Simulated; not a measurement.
# TePb2S (R-3m) in the unnamed code: notebook

One crystal, TePb2S, is run at these levels: HSE06, PBE0; tasks: relaxation of cell and atoms.

Everything below comes from runs of the unnamed code. Logs are shortened: lines on timing, memory, paths and dates and some standing lists are left out, and cuts for length are marked.

**1. Starting point**

The structure is trigonal, space group R-3m (No. 166). Conventional cell: a = 4.444 Å, b = 4.444 Å, c = 21.780 Å, α = 90.00°, β = 90.00°, γ = 120.00°. Pb (site symmetry 3m) has 3 S at 3.04 Å and 3 Te at 3.25 Å as nearest neighbours. Around Te (site symmetry -3m) lie 6 Pb at 3.25 Å. Around S (site symmetry -3m) lie 6 Pb at 3.04 Å.

The cell comes from a database or a generator and needn't be the stable form of this composition.

**2. Relaxation of cell and atoms, HSE06**

input reads:

```
crystal:
  lattice:
    - [2.2219760738, 1.2828584843, 7.2598916063]
    - [-2.2219760738, 1.2828584843, 7.2598916063]
    - [0.0, -2.5657169687, 7.2598916063]
  atoms:
    - { symbol: Pb, position: [0.258288, 0.258288, 0.258288] }
    - { symbol: Pb, position: [0.741712, 0.741712, 0.741712] }
    - { symbol: Te, position: [0.5, 0.5, 0.5] }
    - { symbol: S, position: [0.0, 0.0, 0.0] }
hamiltonian:
  xc: hse06
  pseudopotentials: { kind: paw }
kpoints:
  mp_grid: { grid: [4, 4, 4] }
scf:
  occupations: { method: fermi_dirac, width: 0.05 }
output:
  forces: true
  stress: true
  eigenvalues: true
relax:
  f_tol: 0.01
  max_steps: 40
  cell: { stress_tol: 0.05 }
```

Potentials or basis: unnamed-code PAW.

Standard output:

```text
basis.fft_grid_basis auto: the FFT boxes are laid along the combinations [[1, 0, -1], [0, 1, -1], [0, 0, 1]] of the cell's own vectors, 4.444, 4.444 and 7.700 Å long. The dense box has 30×30×54 points. Along the cell's own vectors, as sized, it would have 54×54×54, 3.24 times as many. Of the 12 symmetry operations that the crystal satisfies within crystal.symmetry.tolerance (time reversal apart; of a slab, those that keep its plane) the dense box along the cell's own vectors carries 12, and the one as laid loses 8 of those. basis.fft_grid_basis: typed keeps the cell's own vectors: state it where this run's energies or levels are differenced outside the engine with another run's, or held beside a run that keeps those vectors.
GPUs: using 1 of 1 available (devices: 1).
Engine: dft, x86_64-unknown-linux-gnu
Pseudopotentials: kind: paw
Pseudopotential: Pb, paw, valence charge 14, recommended cutoff 420 eV (normal), Pb.paw
Pseudopotential: Te, paw, valence charge 16, recommended cutoff 420 eV (normal), Te.paw
Pseudopotential: S, paw, valence charge 6, recommended cutoff 420 eV (normal), S.paw
Functional definition: HSE06
  parameter a = 0.25
  parameter omega = 0.11/bohr
  exchange = pbe_x - a*pbe_x_sr(omega) + a*exact_x_sr(omega)
  correlation = pbe_c
device memory: the entry about to start is reckoned to put 1.0 GiB on a device that reports 41.6 GiB free (of which the cap on the GPU budget leaves the run 18.0 GiB)
GPU FFT provider: cuFFT
GPU libraries: cuBLAS 13.8.2, cuFFT 12.4.0, cuSOLVER 12.3.4
Crystal: 4 atoms, lattice volume = 124.165 Å³
Basis set: ecut = 420 eV, 2437 PW (Γ), FFT grids on a1−a3, a2−a3, a3, exchange–correlation on 60×60×108 points (8 copies of the dense FFT grid, shifted against one another)
Bands: 30, of which v1, the nominal top of the filled ones, is band 25 counted from 1 (24 counted from 0)
Symmetry: 12 space group operations
Space group: R-3m (ITA 166), of the structure as read, at distance tolerance 5.0e-5 Å
k-points: 13 of 64
Non-local potential: Pb, projectors of the file, l = 0: 2, l = 1: 2, l = 2: 2, l = 3: 2
Non-local potential: Te, projectors of the file, l = 0: 2, l = 1: 2, l = 2: 2, l = 3: 2
Non-local potential: S, projectors of the file, l = 0: 2, l = 1: 2, l = 2: 2
PAW form: soft (Blöchl's): semilocal exchange-correlation on the pseudo side does not see the compensation charge
PAW frozen core: Pb, regenerated for the run's functional, and the local potential with it (the file was generated under x = pbe(κ = 0.804, μ = 0.2195149727645171), c = pbe(β = 0.06672455060314922))
PAW frozen core: Te, regenerated for the run's functional, and the local potential with it (the file was generated under x = pbe(κ = 0.804, μ = 0.2195149727645171), c = pbe(β = 0.06672455060314922))
PAW frozen core: S, regenerated for the run's functional, and the local potential with it (the file was generated under x = pbe(κ = 0.804, μ = 0.2195149727645171), c = pbe(β = 0.06672455060314922))
PAW one-centre angular grid: Pb, 590 points (default); XC on 64 Gauss nodes
PAW one-centre angular grid: Te, 590 points (default); XC on 64 Gauss nodes
PAW one-centre angular grid: S, 110 points (default); XC on 64 Gauss nodes
Initial density: superposition of atomic densities (neutral atoms: chi_scale 0, normalization atom), corrected by the library's trained network
Initial wavefunctions: pseudopotential atomic-orbital guess
GPU buffer pool allocated for 48600 grid points (all kernels)
GPU transforms: local potential and band sums: pruned to the plane-wave sphere, on 30×30×54
Functional: x = pbe(κ = 0.804, μ = 0.2195149727645171), c = pbe(β = 0.06672455060314922), warm-up for x = pbe(κ = 0.804, μ = 0.2195149727645171) + 0.25 (exact − pbe) at short range (hse, ω = 0.20786987370883472 Å⁻¹), c = pbe(β = 0.06672455060314922); HSE06 as pw.x's `hse` composes it (authors' and Libxc's form: `xc: wpbeh`)
SCF iter   1: F=—  HF=-31696.658323 eV  |F-HF|=—  |Δ(HF+E_count)|=         —  Δρ=8.77e-4  dr2=9.51e-4  ethr=1.77e-3  ⟨swp⟩=7.3  Hψ=1580  notcnv=0
preconditioner: auto → none  [insulator: Δε(μ)=0.635 eV  Ē_g=13.917 eV  σ=0.050 eV  W_gap=1.00  n_scr=28 (ndim 8)  ℏωp=21.1 eV  f_vac=0.007  D(μ)=0.01/eV (n_scr^D=0)]
SCF iter   2: F=—  HF=-31696.659538 eV  |F-HF|=—  |Δ(HF+E_count)|=   1.22e-3  Δρ=3.54e-4  dr2=1.12e-4  ethr=1.90e-6  ⟨swp⟩=5.3  Hψ=1425  notcnv=0  defer=3
SCF iter   3: F=—  HF=-31696.659620 eV  |F-HF|=—  |Δ(HF+E_count)|=   8.17e-5  Δρ=1.44e-4  dr2=4.35e-5  ethr=2.24e-7  ⟨swp⟩=4.4  Hψ=1011  notcnv=0  defer=4
iter 4 solved again at ethr=3.26e-9 eV; its pass at ethr=8.70e-8 eV (dr2=1.63e-6 eV) is discarded
SCF iter   4: F=—  HF=-31696.659623 eV  |F-HF|=—  |Δ(HF+E_count)|=   3.78e-6  Δρ=3.79e-5  dr2=1.36e-6  ethr=3.26e-9  ⟨swp⟩=4.9  Hψ=1819  notcnv=0  defer=1
eigensolver tolerance schedule: the retry pair's looser diagonalisation over-reported the residual by 0.20 of it (diagonalisation noise at 0.20 of the residual, at the tolerance the schedule requests for it); recorded, not acted on — ethr = c·dr2/N_el stays at c = 1.0e-1
SCF iter   5: F=—  HF=-31696.659626 eV  |F-HF|=—  |Δ(HF+E_count)|=   2.28e-6  Δρ=5.88e-6  dr2=3.40e-8  ethr=2.73e-9  ⟨swp⟩=3.4  Hψ=857  notcnv=0  defer=1
[... 262 lines left out ...]
Exchange kernel: α = 0.2500, screened, ω = 0.2079 Å⁻¹, Wigner–Seitz truncation, v(0) = 1041.8953 eV·Å³, q-mesh 4×4×4, nearest image of the exchange supercell L = 17.66 Å, pair-density grid 27×27×50, without the augmentation charges, whose exchange is taken in its separable form by FFT convolution over the k-point mesh (the finest that the files' search goes to), smooth part of the exact exchange by density-matrix convolution in up to 3.89 GiB of GPU memory as planned if the GPU has room (build and FFT work areas not counted)
Frozen-core exchange: fock
SCF iter   1: F=—  HF=-31708.885909 eV  |F-HF|=—  |Δ(HF+E_count)|=         —  Δρ=7.17e-7  dr2=2.93e-10  ethr=1.30e-10  ⟨swp⟩=15.0  Hψ=1313  notcnv=0
preconditioner: auto → none  [insulator: Δε(μ)=0.994 eV  Ē_g=15.713 eV  σ=0.050 eV  W_gap=1.00  n_scr=28 (ndim 8)  ℏωp=21.3 eV  f_vac=0.005  D(μ)=0.00/eV (n_scr^D=0)]
SCF iter   2: F=-31708.885909 eV  HF=-31708.885909 eV  |F-HF|=1.09e-11  |Δ(HF+E_count)|=  1.53e-10  Δρ=2.27e-7  dr2=2.46e-11  ethr=1.00e-12  ⟨swp⟩=3.0  Hψ=880  notcnv=0
SCF 17 converged in 2 iterations: F = -31708.885909 eV  dr2 = 2.46e-11
  Residual-converged pass: ⟨swp⟩=4.0  Hψ=1121  notcnv=0  max |occ|·‖R‖ = 1.2e-7 eV (tolerance 1.3e-7 eV)  dr2=2.73e-11  dr2_onsite=3.23e-12  max |Δocc| = 4.4e-16
hybrid outer 2: dexx = +9.337e-11 eV, tail = 8.19e-11 eV, Δε = 6.45e-5 eV (about 7.10e-6 eV left of the loop's levels), ΔF = 5.00e-5 eV/Å (tail 2.21e-5)
relax step   5: F+E_penalty+E_count = -31708.88590883 eV  Δ(F+E_penalty+E_count) = +3.189e-4 eV  max|allowed force component| = 8.509e-3 eV/Å  Δτ_max = 0.0000 Å  P = -0.035 GPa  Ω = 121.551 Å³  stress off target by 3.71e-2 GPa  SCF on the basis re-selected at this cell (its energy is not comparable with the rows above)  (7 SCF iters)
basis re-selected at this cell: Δ(F+E_penalty+E_count) = +3.189e-4 eV, ΔP = -0.000 GPa vs the last step (what re-selecting the basis moved, of the pressure what is left beyond the Pulay correction that the steps carried, after the strain that the cell walked since its last selection, with what the two solves' SCF thresholds leave and, on support functions, any second-order correction that the steps lacked; it is no measure of the basis error at this ecutwfc). This SCF's stress stands 3.71e-2 GPa from its target on what of the cell is left free (relax.cell.stress_tol is 5.00e-2 GPa) and its largest allowed force component is 8.51e-3 eV/Å (relax.f_tol is 1.00e-2 eV/Å): within both
hybrid SCF converged: 2 outer / 7 inner (+0 warm-up), last move |dexx| = 9.34e-11 eV, tail = 8.19e-11 eV
Stability not checked: this state was not tested for a lower state beside it, because the functional holds exact exchange (a hybrid, or Hartree-Fock), whose exchange loop this test does not read (fock_operator; see scf.lower_state_search)
Free energy (F): -31708.885909 eV
Frozen-core exchange: fock
Harris-Foulkes:  -31708.885909 eV  (|F-HF|=1.09e-11)
Internal energy: -31708.885905 eV  (E = F + TS)
E sigma→0 (E₀):  -31708.885907 eV
Entropy (-TS):   -0.000004 eV (-0.001 meV/atom)
Fermi energy:    8.521307 eV
--- Per-component energies (eV) ---
  E_band       = -468.538012
  E_kinetic    = 858.670027
  E_local      = -3717.487553  (includes V_loc(G=0)·N_el)
  E_nonlocal   = 416.900952
  E_hartree    = 1784.811016
  E_xc         = -529.918420
  E_vxc        = -365.905124  (∫ρ·V_xc dr)
  E_exx        = -118.927817  (= α·E_x^exact, valence–valence)
  E_paw        = -26099.257753  (= ΣΔE_a)
  E_vpaw       = -992.482536  (= ΣTr[D̂ρ^β])
  E_aug_tail   = -0.000096  (compensation charges beyond the density's cutoff)
  E_ewald      = -4304.064026
  E_core_change = 0.387766  (= ΣΔE_core)
  E_smearing   = -0.000004  (= −TS)
  E_closure    = 0.000000  (closes the sum)
  Σ components = -31708.885909   (vs F -31708.885909, Δ=0.00e0)
--- Forces (eV/Å), atoms counted from 1 ---
  atom   1  Pb     0.00000000    -0.00000000     0.00850924
  atom   2  Pb     0.00000000     0.00000000    -0.00850924
  atom   3  Te    -0.00000000    -0.00000000    -0.00000000
  atom   4  S      0.00000000     0.00000000     0.00000000
  max |Σ_I F_I| component: 2.31e-18 eV/Å
--- Stress (GPa, compression-positive) ---
       -0.037059       0.000000      -0.000000
        0.000000      -0.037059      -0.000000
        0.000000      -0.000000      -0.031063
  P = ⅓ Tr σ = -0.0351 GPa (-0.351 kbar)
--- Band table (eV; the first three rows and the last of 13) ---
  k-point 0: bands = ["-30.5192", "-30.5191", "-30.5191", "-30.4945", "-30.4945", "-10.5570", "-10.5570", "-10.5340", "-10.5340", "-10.5258", "-10.5258", "-10.5250", "-10.5237", "-10.4957", "-10.4957", "-6.2662", "-4.2619", "-1.2997", "1.7640", "5.6494", "5.6494", "6.0870", "7.1053", "7.1053", "8.0347", "9.1407", "10.0988", "10.0988", "13.3389", "13.3389"]
  k-point 1: bands = ["-30.5193", "-30.5191", "-30.5189", "-30.4944", "-30.4939", "-10.5847", "-10.5507", "-10.5470", "-10.5340", "-10.5311", "-10.5161", "-10.5140", "-10.5118", "-10.5028", "-10.4943", "-5.8538", "-3.9298", "-0.8739", "0.5340", "4.0305", "5.2304", "5.7848", "6.4122", "6.5121", "7.2311", "10.1287", "11.1004", "11.2724", "12.4597", "12.7013"]
  k-point 2: bands = ["-30.5195", "-30.5192", "-30.5186", "-30.4943", "-30.4933", "-10.6095", "-10.5727", "-10.5460", "-10.5345", "-10.5275", "-10.5194", "-10.5048", "-10.4987", "-10.4965", "-10.4894", "-5.3044", "-3.4845", "-0.7120", "-0.5854", "4.1522", "4.4934", "4.8749", "5.8230", "5.8250", "5.9356", "11.6118", "11.7105", "12.0176", "12.2069", "12.4710"]
  k-point 12: bands = ["-30.5192", "-30.5191", "-30.5191", "-30.4945", "-30.4945", "-10.5486", "-10.5486", "-10.5391", "-10.5391", "-10.5275", "-10.5235", "-10.5235", "-10.5207", "-10.5014", "-10.5014", "-6.1167", "-4.7042", "-0.1269", "0.6615", "5.6547", "5.6547", "6.9731", "6.9890", "6.9969", "6.9969", "10.7616", "11.1201", "11.2377", "11.2377", "11.5755"]
--- Relaxed structure (4 steps of the walk, 4 accepted, 1 SCFs on fresh bases) ---
  F+E_penalty+E_count = -31708.88590883 eV   max|allowed force component| = 8.509e-3 eV/Å   (the final SCF, on the basis selected at the relaxed cell)
  cell:  # Å, volume = 121.5506 Å³
    - [2.207354817905264, 1.2744168982980884, 7.201486991007039]
    - [-2.207354817905264, 1.2744168982980884, 7.201486991007039]
    - [1.1396421866777992e-34, -2.5488337966457753, 7.201486990998261]
  atoms:
    - { symbol: Pb, position: [0.25801282230551903, 0.25801282230551903, 0.2580128223055191] }
    - { symbol: Pb, position: [0.7419871776944807, 0.7419871776944807, 0.7419871776944809] }
    - { symbol: Te, position: [0.49999999999999983, 0.49999999999999983, 0.49999999999999994] }
    - { symbol: S, position: [2.9868274384679174e-20, 2.9868274384679186e-20, 2.9868274383482185e-20] }
```

It took 1.7 min on 1 × NVIDIA H100 80GB HBM3 with 2 threads of AMD EPYC 7R13 (Zen 3), shared host; peak memory 3 GiB.

What came out:

```yaml
Free_energy: -31708.8859 eV
Relaxed_volume: 30.39 Å³/atom
Relaxed_cell: a = 7.639 Å, b = 7.639 Å, c = 7.639 Å, α = 33.59°, β = 33.59°, γ = 33.59°
Space_group_after_relaxing_to_0.05_Å: R-3m (No. 166)
Energy_gained_by_relaxing: 2.3 meV/atom
Ionic_steps: 5
Pressure_after_relaxing: 0.0 GPa
Largest_force_after_relaxing: 0.009 eV/Å
Band_gap_on_the_k_mesh: 0.99 eV, indirect (least direct gap 1.05 eV)
```

Forces on the atoms (eV/Å):
```
Pb   0.000  0.000  0.009
Pb   0.000  0.000 -0.009
Te   0.000  0.000  0.000
S    0.000  0.000  0.000
```

Step by step:
```
step  energy change (eV)  largest force (eV/Å)  volume (Å³)
   1              0.0000                0.0489       124.17
   2             -0.0073                0.0776       120.39
   3             -0.0094                0.0264       121.41
   4             -0.0094                0.0086       121.55
   5             -0.0091                0.0085       121.55
```

Final structure:
```yaml
crystal:
  lattice:
    - [2.20735, 1.27442, 7.20149]
    - [-2.20735, 1.27442, 7.20149]
    - [0.00000, -2.54883, 7.20149]
  atoms:
    - { symbol: Pb, position: [0.25801, 0.25801, 0.25801] }
    - { symbol: Pb, position: [0.74199, 0.74199, 0.74199] }
    - { symbol: Te, position: [0.50000, 0.50000, 0.50000] }
    - { symbol: S, position: [0.00000, 0.00000, 0.00000] }
```

Levels at points of the mesh, in eV from the valence-band top:
| k point | band 23 | band 24 | band 25 | band 26 | band 27 | band 28 |
| --- | --- | --- | --- | --- | --- | --- |
| (0.00, 0.00, 0.00) | -0.93 | -0.93 | 0.00 | 1.11 | 2.06 | 2.06 |
| (0.00, 0.00, -0.50) | -2.21 | -2.21 | -2.10 | 3.58 | 3.68 | 3.98 |
| (0.00, -0.50, -0.50) | -1.49 | -1.33 | -0.05 | 0.99 | 2.10 | 2.14 |
| (-0.50, -0.50, -0.50) | -1.05 | -1.04 | -1.04 | 2.73 | 3.09 | 3.20 |

Caveat: the plane-wave basis is chosen anew once the cell has moved, so the energies of steps on either side of that aren't comparable; spin-orbit coupling is left out, which as a rule narrows the gap of such compounds by several tenths of an eV; the PAW data sets come from PBE, with cores solved anew for the run's functional, which leaves a small shift of forces and pressure.

**3. Relaxation of cell and atoms, PBE0**

Edit input of step 2 so:

```diff
@@ -11,3 +11,3 @@
 hamiltonian:
-  xc: hse06
+  xc: pbe0
   pseudopotentials: { kind: paw }
```

Potentials or basis: unnamed-code PAW.

It took 90 s on 1 × NVIDIA H100 80GB HBM3 with 2 threads of AMD EPYC 7R13 (Zen 3), shared host; peak memory 3 GiB.

The run converged. Its results:

```yaml
Free_energy: -31702.1165 eV
Relaxed_volume: 30.41 Å³/atom
Relaxed_cell: a = 7.641 Å, b = 7.641 Å, c = 7.641 Å, α = 33.59°, β = 33.59°, γ = 33.59°
Space_group_after_relaxing_to_0.05_Å: R-3m (No. 166)
Energy_gained_by_relaxing: 2.2 meV/atom
Ionic_steps: 5
Pressure_after_relaxing: 0.0 GPa
Largest_force_after_relaxing: 0.009 eV/Å
Band_gap_on_the_k_mesh: 1.57 eV, indirect (least direct gap 1.62 eV)
```

Forces in eV/Å, atoms in the order of the input:
```
Pb   0.000  0.000  0.009
Pb   0.000  0.000 -0.009
Te   0.000  0.000  0.000
S    0.000  0.000  0.000
```

Step by step:
| step | energy change (eV) | largest force (eV/Å) | volume (Å³) |
| --- | --- | --- | --- |
| 1 | 0.0000 | 0.0483 | 124.17 |
| 2 | -0.0069 | 0.0780 | 120.47 |
| 3 | -0.0089 | 0.0259 | 121.50 |
| 4 | -0.0090 | 0.0088 | 121.64 |
| 5 | -0.0086 | 0.0088 | 121.64 |

Final structure:
```
Pb Te S
1.0
     2.20779    1.27467    7.20369
    -2.20779    1.27467    7.20369
     0.00000   -2.54934    7.20369
Pb Te S
2 1 1
Cartesian
  0.0000 0.0000 5.5760
  0.0000 0.0000 16.0351
  0.0000 0.0000 10.8055
  0.0000 0.0000 0.0000
```

Levels at points of the mesh, in eV from the valence-band top:
```csv
k point,band 23,band 24,band 25,band 26,band 27,band 28
"(0.00, 0.00, 0.00)",-0.97,-0.97,0.00,1.67,2.66,2.66
"(0.00, 0.00, -0.50)",-2.28,-2.28,-2.17,4.21,4.32,4.62
"(0.00, -0.50, -0.50)",-1.53,-1.37,-0.06,1.57,2.69,2.74
"(-0.50, -0.50, -0.50)",-1.08,-1.08,-1.07,3.34,3.70,3.83
```

Caveat: the plane-wave basis is chosen anew once the cell has moved, so the energies of steps on either side of that aren't comparable; spin-orbit coupling is left out, which as a rule narrows the gap of such compounds by several tenths of an eV; the PAW data sets come from PBE, with cores solved anew for the run's functional, which leaves a small shift of forces and pressure. A k mesh can miss the band edges.
